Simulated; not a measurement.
# Ge2O+ (doublet): correlated methods under varied settings

What do other methods and options give for Ge2O+ (doublet) at this geometry, and how long do they take?

Program: an electronic-structure code, Gaussian basis. Level of theory: the settings change from run to run. These are calculated values, not measurements.

31 further runs of the same task are left out: 22 that didn't finish, 9 set aside as unsound or not needed. Runs told in other sessions of the task aren't counted.

### 1 The geometry

The geometry is a PBE0/def2-TZVP stationary point (not a proven minimum) of the parent state, kept for this charge and spin. No spin-orbit coupling is included. The filled d shell of Ge may be among the frozen orbitals whatever the setting's name suggests.

3 atoms, charge 1, spin multiplicity 2.

Atoms are counted from 1 here; the program's logs count them from 0.

Bond lengths: Ge1–Ge2 2.384 Å, Ge2–O3 1.628 Å. Angles: Ge1–Ge2–O3 180.0°.

### 2 CISD/cc-pVDZ

Contents of in.yaml:

```yaml
crystal:
  periodic: [false, false, false]
  atoms:
    - {symbol: Ge, position_ang: [0.000000, 0.000000, 2.131984]}
    - {symbol: Ge, position_ang: [0.000000, 0.000000, -0.251757]}
    - {symbol: O, position_ang: [0.000000, 0.000000, -1.880227]}
basis:
  gaussian: {orbitals: cc-pVDZ}
total_charge: 1
magnetization: {spin_polarized: false, initial_magnetization: 1}
correlation: {active_space: {ras: {orbitals: [6, 1, 32], electrons: 13, max_holes: 2, max_particles: 2}, fixed_orbitals: true}}
accuracy: high
scf: {lower_state_search: off}
```

The run is started by

```bash
> dft run in.yaml --threads 1 --pin off --events-out ev --progress --plain --max-ram 2393MiB
```

What it wrote:

```text
Functional definition: HF
  name "HF"
  cite "Fock, Z. Phys. 61, 126 (1930) doi:10.1007/BF01340294"
  parent pbe
  exchange = exact_x
  correlation = 0
these checks for a lower state are left out or cut short: stability, starts, cluster_reference, orbital_swaps, neighbouring_geometries, increment
1307 factors; integrals over basis functions are off by at most 4.5e-9 eV
mean field evaluation 1: about -114955.8880 eV, gradient 8.0e1 eV
mean field evaluation 2: about -114955.9031 eV, gradient 8.0e1 eV
mean field evaluation 4: about -114969.5361 eV, gradient 2.5e1 eV
mean field evaluation 8: about -114973.0523 eV, gradient 5.2e-1 eV
mean field evaluation 16: about -114973.0534 eV, gradient 4.6e-8 eV
mean field -114973.05338489 eV, -4225.1817803601 hartree, gradient 4.6e-8 eV, S^2 0.750000; 0 other end points of the search recorded, 0 dependent functions left out
reference -114973.05338489 eV, -4225.1817803601 hartree; 36, 35 occupied and 32, 33 virtual orbitals, 1307 factors
state -114981.45581901 eV, -4225.4905641185 hartree
Total energy: -114981.45581901 eV, -4225.4905641185 hartree
Checks for a lower state left out: stability, starts, cluster_reference, orbital_swaps, neighbouring_geometries, increment
```

Wall time 8.5 s (1 thread of Arm Neoverse V1, shared host).

From the report: 25,939 determinants.

### 3 MP2 on UHF/cc-pVDZ

Contents of in.yaml:

```yaml
crystal:
  periodic: [false, false, false]
  atoms:
    - {symbol: Ge, position_ang: [0.000000, 0.000000, 2.131984]}
    - {symbol: Ge, position_ang: [0.000000, 0.000000, -0.251757]}
    - {symbol: O, position_ang: [0.000000, 0.000000, -1.880227]}
basis:
  gaussian: {orbitals: cc-pVDZ}
total_charge: 1
magnetization: {spin_polarized: true, initial_magnetization: 1}
correlation: {method: mp2, electrons: outside_noble_gas}
```

The command is unchanged.

What it wrote, shortened:

```text
Functional definition: HF
  name "HF"
  cite "Fock, Z. Phys. 61, 126 (1930) doi:10.1007/BF01340294"
  parent pbe
[...]
785 factors; integrals over basis functions are off by at most 5.9e-4 eV
[...]
mean field -114973.44917290 eV, -4225.1963253013 hartree, gradient 2.1e-6 eV, S^2 1.482973; 16 other end points of the search recorded, 0 dependent functions left out
29 core orbitals not correlated: weight in the atoms' cores, before any rotation towards them, 0.983 or more for the frozen orbitals, at most 0.022 for the correlated occupied ones
reference -114973.44917290 eV, -4225.1963253013 hartree; 7, 6 occupied and 32, 33 virtual orbitals, 785 factors
second order -7.33322972 eV of doubles, -0.00000000 eV of singles
Total energy: -114980.78240262 eV, -4225.4658165227 hartree
```

It took 28 s on 1 thread of Arm Neoverse V1, shared host.

From the report: ⟨S²⟩ of the determinant 1.483 (pure doublet: 0.75). The determinant of MP2 (⟨S²⟩ 1.48) is far from a pure spin state, so its energy mixes those of several spin states; that is harmless only where they are near-degenerate.

### 4 BCCD/cc-pVDZ

in.yaml, as its differences from that of step 3:

```diff
@@ -7,5 +7,6 @@
 basis:
-  gaussian: {orbitals: cc-pVDZ}
+  gaussian: {orbitals: cc-pVDZ, fitting: {mean_field: def2-universal-jkfit}}
 total_charge: 1
 magnetization: {spin_polarized: true, initial_magnetization: 1}
-correlation: {method: mp2, electrons: outside_noble_gas}
+hamiltonian: {xc: {name: B3LYP}}
+correlation: {method: bccd, electrons: outside_noble_gas}
```

The command is unchanged.

What it wrote, shortened:

```text
Functional definition: B3LYP
  name "B3LYP"
  cite "Stephens, Devlin, Chabalowski & Frisch, J. Phys. Chem. 98, 11623 (1994) doi:10.1021/j100096a001"
  cite "Becke, Phys. Rev. A 38, 3098 (1988) doi:10.1103/PhysRevA.38.3098"
  cite "Lee, Yang & Parr, Phys. Rev. B 37, 785 (1988) doi:10.1103/PhysRevB.37.785"
  cite "Vosko, Wilk & Nusair, Can. J. Phys. 58, 1200 (1980) doi:10.1139/p80-159"
[...]
609 factors; integrals over basis functions are off by at most 9.0e-2 eV
[...]
mean field -115074.42511959 eV, -4228.9071228980 hartree, gradient 5.2e-6 eV, S^2 0.754037; 3 other end points of the search recorded, 0 dependent functions left out
29 core orbitals not correlated: weight in the atoms' cores, before any rotation towards them, 0.988 or more for the frozen orbitals, at most 0.011 for the correlated occupied ones
reference -114972.06726639 eV, -4225.1455411735 hartree; 7, 6 occupied and 32, 33 virtual orbitals, 609 factors
second order -10.51644860 eV of doubles, -0.59739553 eV of singles
cycle   1  -8.01276393 eV  change     3.0e0 eV  update   3.3e-1
[...]
cycle  18  -10.01529810 eV  change   -1.1e-5 eV  update   9.9e-6
Total energy: -114982.08256448 eV, -4225.5135965900 hartree
```

Wall time 12 s (1 thread of Arm Neoverse V1, shared host).

From the report: ⟨S²⟩ of the determinant 0.754 (pure doublet: 0.75); correlation -10.0153 eV; largest double amplitude 0.07.

### 5 NEVPT2(1,6)/cc-pVDZ

Contents of in.yaml:

```yaml
crystal:
  periodic: [false, false, false]
  atoms:
    - {symbol: Ge, position_ang: [0.000000, 0.000000, 2.131984]}
    - {symbol: Ge, position_ang: [0.000000, 0.000000, -0.251757]}
    - {symbol: O, position_ang: [0.000000, 0.000000, -1.880227]}
basis:
  gaussian: {orbitals: cc-pVDZ}
total_charge: 1
magnetization: {spin_polarized: false, initial_magnetization: 1}
correlation: {method: sc_nevpt2, electrons: outside_noble_gas, active_space: {window: {electrons: 1, orbitals: 6}, states: [{multiplicity: 2, weights: [1, 1, 0.5]}]}}
```

The command is unchanged.

What it wrote, shortened:

```text
Functional definition: HF
  name "HF"
  cite "Fock, Z. Phys. 61, 126 (1930) doi:10.1007/BF01340294"
  parent pbe
[...]
1291 factors; integrals over basis functions are off by at most 1.5e-7 eV
[...]
mean field -114973.05338458 eV, -4225.1817803486 hartree, gradient 2.0e-6 eV, S^2 0.750000; 7 other end points of the search recorded, 0 dependent functions left out
reference -114973.05338458 eV, -4225.1817803486 hartree; 36, 35 occupied and 32, 33 virtual orbitals, 1291 factors
state -114973.03782491 eV, -4225.1812085412 hartree
state -114973.03782491 eV, -4225.1812085412 hartree
state -114969.48962147 eV, -4225.0508144702 hartree
state -114973.03782491 eV, -4225.1812085412 hartree; corrected -114982.13963003 eV, -4225.5156937101 hartree
state -114973.03782491 eV, -4225.1812085412 hartree; corrected -114982.13963003 eV, -4225.5156937101 hartree
state -114969.48962147 eV, -4225.0508144702 hartree; corrected -114978.86999751 eV, -4225.3955369312 hartree
WARN: 3 active orbitals are nearly empty or full. The corrections depend on them more than the energy does, and are more stable in an active space without them
Total energy: -114981.48570352 eV, -4225.4916623543 hartree
```

Run time: 31 s. Hardware: 1 thread of Arm Neoverse V1, shared host; peak memory 0.28 GiB.

From the report: 2 determinants; active occupations (of the averaged states) 0.40, 0.40, 0.20, 0.00, 0.00, 0.00. The report marks this result as in doubt.

### 6 All runs side by side

 † marks a result that the program doubts.

```
                                         level         correlated  functions   energy (eV)   time
                                  CISD/cc-pVDZ  outside noble gas         68  -114981.4558  8.5 s
                            MP2 on UHF/cc-pVDZ  outside noble gas         68  -114980.7824   28 s
              BCCD/cc-pVDZ (on B3LYP orbitals)  outside noble gas         68  -114982.0826   12 s
NEVPT2(1,6)/cc-pVDZ (mean of several states) †  outside noble gas         68  -114981.4857   31 s
```

### 7 What came out

| quantity | value |
| --- | --- |
| runs | 4 |
| quickest | CISD/cc-pVDZ, 8.5 s |
| slowest | NEVPT2(1,6)/cc-pVDZ (mean of several states) †, 31 s |

In words: Total energies in different bases, with other cores or another treatment of relativity can't be set against each other. «valence» and «outside noble gas» are the program's key words; the logs give how many orbitals each freezes, and for Ga to Kr the 3d shell needn't follow the word's plain sense. NEVPT2(1,6)/cc-pVDZ (mean of several states) † took 4 times as long as CISD/cc-pVDZ; the jobs differ in more than the method.
